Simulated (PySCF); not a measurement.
# Changing the system itself: FrH, part 2 of 4

PySCF 2.14.0; each run moves one setting of the base script, with the edits that it forces. The steps go on from the part before.

## (4) Quintet (UKS)

Run 2 changes spin (2S): 0 → 4; SCF type: RKS → UKS.

File input.py:

```python
from pyscf import gto, dft
from pyscf.geomopt.geometric_solver import optimize

mol = gto.M(
    atom='Fr 0 0 0; H 0 0 2.272',
    basis='crenbl',
    ecp={'Fr': 'crenbl'},
    charge=0,
    spin=4,
    verbose=4,
)
mf = dft.UKS(mol, xc='wb97x')
mf.kernel()
g = mf.nuc_grad_method()
g.grid_response = True
mol_eq = optimize(g.as_scanner(), maxsteps=30)
print('optimised geometry (angstrom)')
print(mol_eq.tostring('raw'))
print('orbital energies (hartree):', [e[max(0, n-3):n+3].round(4) for e, n in zip(mf.mo_energy, mol.nelec)])
```

The run is started by

```bash
$ OMP_NUM_THREADS=1 python input.py
```

Output:

```text
[... 6 set-up lines left out, the same as in an earlier log ...]
[INPUT] spin (= nelec alpha-beta = 2S) = 4
[... 4 set-up lines left out, the same as in an earlier log ...]
[INPUT]  2 H      0.000000000000   0.000000000000   2.272000000000 AA    0.000000000000   0.000000000000   4.293457755012 Bohr   0.0
[... 1 set-up line left out, the same as in an earlier log ...]
nuclear repulsion = 2.09621254325704
[... 6 set-up lines left out, the same as in an earlier log ...]
******** <class 'pyscf.dft.uks.UKS'> ********
method = UKS
[... 12 set-up lines left out, the same as in an earlier log ...]
number electrons alpha = 7  beta = 3
[... 15 set-up lines left out, the same as in an earlier log ...]
init E= -11.7014247842907

[... the frontier-level lines of each cycle are left out ...]

cycle= 1 E= -19.1411591408762  delta_E= -7.44  |g|= 0.313  |ddm|= 33.5

cycle= 2 E= -19.1800333146663  delta_E= -0.0389  |g|= 0.0421  |ddm|= 5.19

cycle= 3 E= -19.1836054905956  delta_E= -0.00357  |g|= 0.0157  |ddm|= 0.857

cycle= 4 E= -19.1849236716551  delta_E= -0.00132  |g|= 0.00853  |ddm|= 0.372

cycle= 5 E= -19.1855177370714  delta_E= -0.000594  |g|= 0.00547  |ddm|= 0.165

cycle= 6 E= -19.1859378716999  delta_E= -0.00042  |g|= 0.00381  |ddm|= 0.148

cycle= 7 E= -19.1862259883859  delta_E= -0.000288  |g|= 0.00266  |ddm|= 0.115

cycle= 8 E= -19.1863932521314  delta_E= -0.000167  |g|= 0.00214  |ddm|= 0.0665

cycle= 9 E= -19.1865493487796  delta_E= -0.000156  |g|= 0.0017  |ddm|= 0.0758

cycle= 10 E= -19.1867054819936  delta_E= -0.000156  |g|= 0.00129  |ddm|= 0.115

[... 10 lines of further cycles left out ...]
cycle= 16 E= -19.186936298586  delta_E= -3.29e-07  |g|= 9.86e-05  |ddm|= 0.00769

cycle= 17 E= -19.1869365299072  delta_E= -2.31e-07  |g|= 6.04e-05  |ddm|= 0.00792

cycle= 18 E= -19.1869366078934  delta_E= -7.8e-08  |g|= 4.66e-05  |ddm|= 0.00215

cycle= 19 E= -19.18693664397  delta_E= -3.61e-08  |g|= 2.46e-05  |ddm|= 0.00138

cycle= 20 E= -19.1869366616348  delta_E= -1.77e-08  |g|= 2.19e-05  |ddm|= 0.0016

cycle= 21 E= -19.1869366671033  delta_E= -5.47e-09  |g|= 1.07e-05  |ddm|= 0.000644

cycle= 22 E= -19.1869366692651  delta_E= -2.16e-09  |g|= 8.46e-06  |ddm|= 0.000226

cycle= 23 E= -19.1869366715463  delta_E= -2.28e-09  |g|= 6.34e-06  |ddm|= 0.000437

cycle= 24 E= -19.1869366726566  delta_E= -1.11e-09  |g|= 5.3e-06  |ddm|= 0.00037

cycle= 25 E= -19.186936673148  delta_E= -4.91e-10  |g|= 5.14e-06  |ddm|= 0.000132

Extra cycle  E= -19.1869366733771  delta_E= -2.29e-10  |g|= 5.14e-06  |ddm|= 3.59e-05
converged SCF energy = -19.1869366733771  <S^2> = 6.0019234  2S+1 = 5.0007693
Create scanner for <class 'pyscf.grad.uks.Gradients'>
Create scanner for <class 'pyscf.dft.uks.UKS'>
input.py

Current date and time:

#|     Arguments passed to driver run_optimizer():      |#
logIni                    <dir>
maxiter                   30
----------------------------------------------------------
Custom engine selected.
Bonds will be generated from interatomic distances less than 1.20 times sum of covalent radii
6 internal coordinates being used (instead of 6 Cartesians)
Internal coordinate system (atoms numbered from 1):
Distance 1-2
Translation-X 1-2
Translation-Y 1-2
Translation-Z 1-2
Rotation-A 1-2
Rotation-B 1-2
Rotation-C 1-2
> ===== Optimization Info: ====
> Job type: Energy minimization
> Maximum number of optimization cycles: 30
> Initial / maximum trust radius (Angstrom): 0.100 / 0.300
> Convergence Criteria:
> Will converge when all 5 criteria are reached:
>  |Delta-E| < 1.00e-06
>  RMS-Grad  < 3.00e-04
>  Max-Grad  < 4.50e-04
>  RMS-Disp  < 1.20e-03
>  Max-Disp  < 1.80e-03
> === End Optimization Info ===

Geometry optimization cycle 1
Cartesian coordinates (Angstrom)
 Atom        New coordinates             dX        dY        dZ
  Fr   0.000000   0.000000   0.000000    0.000000  0.000000  0.000000
   H   0.000000   0.000000   2.272000    0.000000  0.000000  0.000000

WARN: Mole.unit (angstrom) is changed to Bohr

New geometry
   1 Fr     0.000000000000   0.000000000000   0.000000000000 AA    0.000000000000   0.000000000000   0.000000000000 Bohr
   2 H      0.000000000000   0.000000000000   2.272000000000 AA    0.000000000000   0.000000000000   4.293457755012 Bohr

******** <class 'pyscf.scf.hf.UKS_Scanner'> ********
method = UKS_Scanner
initial guess = minao
damping factor = 0
level_shift factor = 0
DIIS = <class 'pyscf.scf.diis.CDIIS'>
diis_start_cycle = 1
diis_space = 8
diis_damp = 0
SCF conv_tol = 1e-09
SCF conv_tol_grad = None
SCF max_cycles = 50
direct_scf = True
direct_scf_tol = 1e-13
number electrons alpha = 7  beta = 3
XC library pyscf.dft.libxc version 7.0.0
    S. Lehtola, C. Steigemann, M. J.T. Oliveira, and M. A.L. Marques.,  SoftwareX 7, 1–5 (2018)
XC functionals = wb97x
    J.-D. Chai and M. Head-Gordon.,  J. Chem. Phys. 128, 084106 (2008)
radial grids:
    Treutler-Ahlrichs [JCP 102, 346 (1995); DOI:10.1063/1.469408] (M4) radial grids

becke partition: Becke, JCP 88, 2547 (1988); DOI:10.1063/1.454033
pruning grids: <function nwchem_prune>
grids dens level: 3
symmetrized grids: False
atomic radii adjust function: <function treutler_atomic_radii_adjust>
small_rho_cutoff = 0
Set gradient conv threshold to 3.16228e-05
tot grids = 36048
init E= -19.1869366733771

cycle= 1 E= -19.1869366736042  delta_E= -2.27e-10  |g|= 5.15e-06  |ddm|= 3.36e-05

Extra cycle  E= -19.18693667383  delta_E= -2.26e-10  |g|= 5.16e-06  |ddm|= 3.32e-05
converged SCF energy = -19.18693667383  <S^2> = 6.0019234  2S+1 = 5.0007693

******** <class 'pyscf.grad.rhf.Gradients_Scanner'> for <class 'pyscf.scf.hf.UKS_Scanner'> ********
unit = Eh/Bohr
grid_response = True
--------------- UKS_Scanner gradients ---------------
         x                y                z
0 Fr    -0.0000000000     0.0000000000     0.0335498285
1 H     0.0000000000    -0.0000000000    -0.0335498285
----------------------------------------------
cycle 1: E = -19.1869366738  dE = -19.1869  norm(grad) = 0.0474466
Step    0 : Gradient = 3.355e-02/3.355e-02 (rms/max) Energy = -19.1869366738
Hessian Eigenvalues: 3.61484e-02 5.00000e-02 5.00000e-02 ... 5.00000e-02 5.00000e-02 5.00000e-02

Geometry optimization cycle 2
Cartesian coordinates (Angstrom)
 Atom        New coordinates             dX        dY        dZ
  Fr   0.000000  -0.000000  -0.100000    0.000000 -0.000000 -0.100000
   H  -0.000000   0.000000   2.372000   -0.000000  0.000000  0.100000
New geometry
   1 Fr     0.000000000000  -0.000000000000  -0.100000000003 AA    0.000000000000  -0.000000000000  -0.188972612463 Bohr
   2 H     -0.000000000000   0.000000000000   2.372000000003 AA   -0.000000000000   0.000000000000   4.482430367474 Bohr

******** <class 'pyscf.scf.hf.UKS_Scanner'> ********
method = UKS_Scanner
[... 172 lines left out ...]
SCF conv_tol = 1e-09
SCF conv_tol_grad = None
SCF max_cycles = 50
direct_scf = True
direct_scf_tol = 1e-13
number electrons alpha = 7  beta = 3
XC library pyscf.dft.libxc version 7.0.0
    S. Lehtola, C. Steigemann, M. J.T. Oliveira, and M. A.L. Marques.,  SoftwareX 7, 1–5 (2018)
XC functionals = wb97x
    J.-D. Chai and M. Head-Gordon.,  J. Chem. Phys. 128, 084106 (2008)
radial grids:
    Treutler-Ahlrichs [JCP 102, 346 (1995); DOI:10.1063/1.469408] (M4) radial grids

becke partition: Becke, JCP 88, 2547 (1988); DOI:10.1063/1.454033
pruning grids: <function nwchem_prune>
grids dens level: 3
symmetrized grids: False
atomic radii adjust function: <function treutler_atomic_radii_adjust>
small_rho_cutoff = 0
Set gradient conv threshold to 3.16228e-05
tot grids = 36048
init E= -19.2156385626521

cycle= 1 E= -19.2168086145186  delta_E= -0.00117  |g|= 0.000557  |ddm|= 0.0447

cycle= 2 E= -19.2168091457405  delta_E= -5.31e-07  |g|= 0.000141  |ddm|= 0.00574

cycle= 3 E= -19.2168091926399  delta_E= -4.69e-08  |g|= 4.45e-05  |ddm|= 0.002

cycle= 4 E= -19.2168091970046  delta_E= -4.36e-09  |g|= 1.75e-05  |ddm|= 0.000395

cycle= 5 E= -19.2168091995734  delta_E= -2.57e-09  |g|= 8.5e-06  |ddm|= 0.00042

cycle= 6 E= -19.2168092003855  delta_E= -8.12e-10  |g|= 4.4e-06  |ddm|= 0.000278

Extra cycle  E= -19.2168092005374  delta_E= -1.52e-10  |g|= 4.25e-06  |ddm|= 4.03e-05
converged SCF energy = -19.2168092005374  <S^2> = 6.0013131  2S+1 = 5.0005252

******** <class 'pyscf.grad.rhf.Gradients_Scanner'> for <class 'pyscf.scf.hf.UKS_Scanner'> ********
unit = Eh/Bohr
grid_response = True
--------------- UKS_Scanner gradients ---------------
         x                y                z
0 Fr     0.0000000000    -0.0000000000    -0.0000148209
1 H    -0.0000000000     0.0000000000     0.0000148209
----------------------------------------------
cycle 12: E = -19.2168092005  dE = -2.11513e-05  norm(grad) = 2.09599e-05
Step   11 : Displace = 3.000e-01/3.000e-01 (rms/max) Trust = 3.000e-01 (=) Grad = 1.482e-05/1.482e-05 (rms/max) E (change) = -19.2168092005 (-2.115e-05) Quality = 0.294
Hessian Eigenvalues: 7.54349e-05 5.00000e-02 5.00000e-02 ... 5.00000e-02 5.00000e-02 5.00000e-02

Geometry optimization cycle 13
Cartesian coordinates (Angstrom)
 Atom        New coordinates             dX        dY        dZ
  Fr  -0.000000   0.000000  -2.141307    0.000000 -0.000000  0.051984
   H   0.000000  -0.000000   4.413307   -0.000000  0.000000 -0.051984
New geometry
   1 Fr    -0.000000000000   0.000000000000  -2.141307260627 AA   -0.000000000000   0.000000000001  -4.046484271128 Bohr
   2 H      0.000000000000  -0.000000000000   4.413307260599 AA    0.000000000000  -0.000000000001   8.339942026087 Bohr

******** <class 'pyscf.scf.hf.UKS_Scanner'> ********
method = UKS_Scanner
initial guess = minao
damping factor = 0
level_shift factor = 0
DIIS = <class 'pyscf.scf.diis.CDIIS'>
diis_start_cycle = 1
diis_space = 8
diis_damp = 0
SCF conv_tol = 1e-09
SCF conv_tol_grad = None
SCF max_cycles = 50
direct_scf = True
direct_scf_tol = 1e-13
number electrons alpha = 7  beta = 3
XC library pyscf.dft.libxc version 7.0.0
    S. Lehtola, C. Steigemann, M. J.T. Oliveira, and M. A.L. Marques.,  SoftwareX 7, 1–5 (2018)
XC functionals = wb97x
    J.-D. Chai and M. Head-Gordon.,  J. Chem. Phys. 128, 084106 (2008)
radial grids:
    Treutler-Ahlrichs [JCP 102, 346 (1995); DOI:10.1063/1.469408] (M4) radial grids

becke partition: Becke, JCP 88, 2547 (1988); DOI:10.1063/1.454033
pruning grids: <function nwchem_prune>
grids dens level: 3
symmetrized grids: False
atomic radii adjust function: <function treutler_atomic_radii_adjust>
small_rho_cutoff = 0
Set gradient conv threshold to 3.16228e-05
tot grids = 36048
init E= -19.216966545297

cycle= 1 E= -19.2168085173901  delta_E= 0.000158  |g|= 7.96e-05  |ddm|= 0.00639

cycle= 2 E= -19.2168085286066  delta_E= -1.12e-08  |g|= 2.04e-05  |ddm|= 0.000785

cycle= 3 E= -19.2168085296134  delta_E= -1.01e-09  |g|= 6.5e-06  |ddm|= 0.000232

cycle= 4 E= -19.2168085297899  delta_E= -1.77e-10  |g|= 4.6e-06  |ddm|= 3.84e-05

Extra cycle  E= -19.2168085299683  delta_E= -1.78e-10  |g|= 4.5e-06  |ddm|= 3.33e-05
converged SCF energy = -19.2168085299683  <S^2> = 6.0013132  2S+1 = 5.0005252

******** <class 'pyscf.grad.rhf.Gradients_Scanner'> for <class 'pyscf.scf.hf.UKS_Scanner'> ********
unit = Eh/Bohr
grid_response = True
--------------- UKS_Scanner gradients ---------------
         x                y                z
0 Fr     0.0000000000    -0.0000000000    -0.0000301494
1 H    -0.0000000000     0.0000000000     0.0000301494
----------------------------------------------
cycle 13: E = -19.21680853  dE = 6.70569e-07  norm(grad) = 4.26377e-05
Step   12 : Displace = 5.198e-02/5.198e-02 (rms/max) Trust = 3.000e-01 (=) Grad = 3.015e-05/3.015e-05 (rms/max) E (change) = -19.2168085300 (+6.706e-07) Quality = -0.461
Eigenvalues below 1.0000e-05 (-7.8019e-05) - returning guess
Hessian Eigenvalues: 5.00000e-02 5.00000e-02 5.00000e-02 ... 5.00000e-02 5.00000e-02 1.00000e-01

Geometry optimization cycle 14
Cartesian coordinates (Angstrom)
 Atom        New coordinates             dX        dY        dZ
  Fr  -0.000000   0.000000  -2.141227   -0.000000  0.000000  0.000080
   H   0.000000  -0.000000   4.413227    0.000000 -0.000000 -0.000080
New geometry
   1 Fr    -0.000000000000   0.000000000000  -2.141227488699 AA   -0.000000000000   0.000000000001  -4.046333524032 Bohr
   2 H      0.000000000000  -0.000000000000   4.413227488670 AA    0.000000000000  -0.000000000001   8.339791278988 Bohr

******** <class 'pyscf.scf.hf.UKS_Scanner'> ********
method = UKS_Scanner
initial guess = minao
damping factor = 0
level_shift factor = 0
DIIS = <class 'pyscf.scf.diis.CDIIS'>
diis_start_cycle = 1
diis_space = 8
diis_damp = 0
SCF conv_tol = 1e-09
SCF conv_tol_grad = None
SCF max_cycles = 50
direct_scf = True
direct_scf_tol = 1e-13
number electrons alpha = 7  beta = 3
XC library pyscf.dft.libxc version 7.0.0
    S. Lehtola, C. Steigemann, M. J.T. Oliveira, and M. A.L. Marques.,  SoftwareX 7, 1–5 (2018)
XC functionals = wb97x
    J.-D. Chai and M. Head-Gordon.,  J. Chem. Phys. 128, 084106 (2008)
radial grids:
    Treutler-Ahlrichs [JCP 102, 346 (1995); DOI:10.1063/1.469408] (M4) radial grids

becke partition: Becke, JCP 88, 2547 (1988); DOI:10.1063/1.454033
pruning grids: <function nwchem_prune>
grids dens level: 3
symmetrized grids: False
atomic radii adjust function: <function treutler_atomic_radii_adjust>
small_rho_cutoff = 0
Set gradient conv threshold to 3.16228e-05
tot grids = 36048
init E= -19.2168087822735

cycle= 1 E= -19.2168085271748  delta_E= 2.55e-07  |g|= 4.47e-06  |ddm|= 3.27e-05

cycle= 2 E= -19.2168085273433  delta_E= -1.68e-10  |g|= 4.45e-06  |ddm|= 2.93e-05

Extra cycle  E= -19.2168085275097  delta_E= -1.66e-10  |g|= 4.44e-06  |ddm|= 2.87e-05
converged SCF energy = -19.2168085275097  <S^2> = 6.0013132  2S+1 = 5.0005252

******** <class 'pyscf.grad.rhf.Gradients_Scanner'> for <class 'pyscf.scf.hf.UKS_Scanner'> ********
unit = Eh/Bohr
grid_response = True
--------------- UKS_Scanner gradients ---------------
         x                y                z
0 Fr     0.0000000000    -0.0000000000    -0.0000301760
1 H    -0.0000000000     0.0000000000     0.0000301760
----------------------------------------------
cycle 14: E = -19.2168085275  dE = 2.45853e-09  norm(grad) = 4.26753e-05
Step   13 : Displace = 7.977e-05/7.977e-05 (rms/max) Trust = 2.599e-02 (-) Grad = 3.018e-05/3.018e-05 (rms/max) E (change) = -19.2168085275 (+2.459e-09) Quality = -0.541
Hessian Eigenvalues: 5.00000e-02 5.00000e-02 5.00000e-02 ... 5.00000e-02 5.00000e-02 1.00000e-01
Converged! =D

    #| If this code has benefited your research, please support us by citing: |#
    #| Wang, L.-P.; Song, C.C. (2016) "Geometry optimization made simple with |#
    #| translation and rotation coordinates", J. Chem, Phys. 144, 214108.     |#
    #|                                     |#
optimised geometry (angstrom)
Fr         -0.00000000        0.00000000       -2.14122749
H           0.00000000       -0.00000000        4.41322749
orbital energies (hartree): [array([-0.4827, -0.1925, -0.1371,  0.0052,  0.0084,  0.0104]), array([-1.357 , -0.7231, -0.7186, -0.4406, -0.067 ,  0.0677])]
```

It took 35 s on 1 thread of Intel Xeon Platinum 8488C, shared host; peak memory 0.29 GiB.

Result: at the starting geometry E(SCF) = -19.186937 Eh (+15.7295 eV from the base), ⟨S²⟩ = 6.002, optimised bond 6.554 Å in 14 steps (a long, weak bond or none); the optimisation lowers the energy by 0.813 eV.


Step by step:

```
step  energy from step 1 (hartree)
   1                      0.000000
   2                     -0.010058
   3                     -0.018224
   4                     -0.023281
   5                     -0.026110
   6                     -0.027833
   7                     -0.029040
   8                     -0.029491
   9                     -0.029698
  10                     -0.029820
  11                     -0.029851
  12                     -0.029873
  13                     -0.029872
  14                     -0.029872
```

The bond:

```
  bond  before (Å)  after (Å)  change (Å)
Fr1–H2       2.272      6.554      +4.282
```

[end of part 2 of 4]
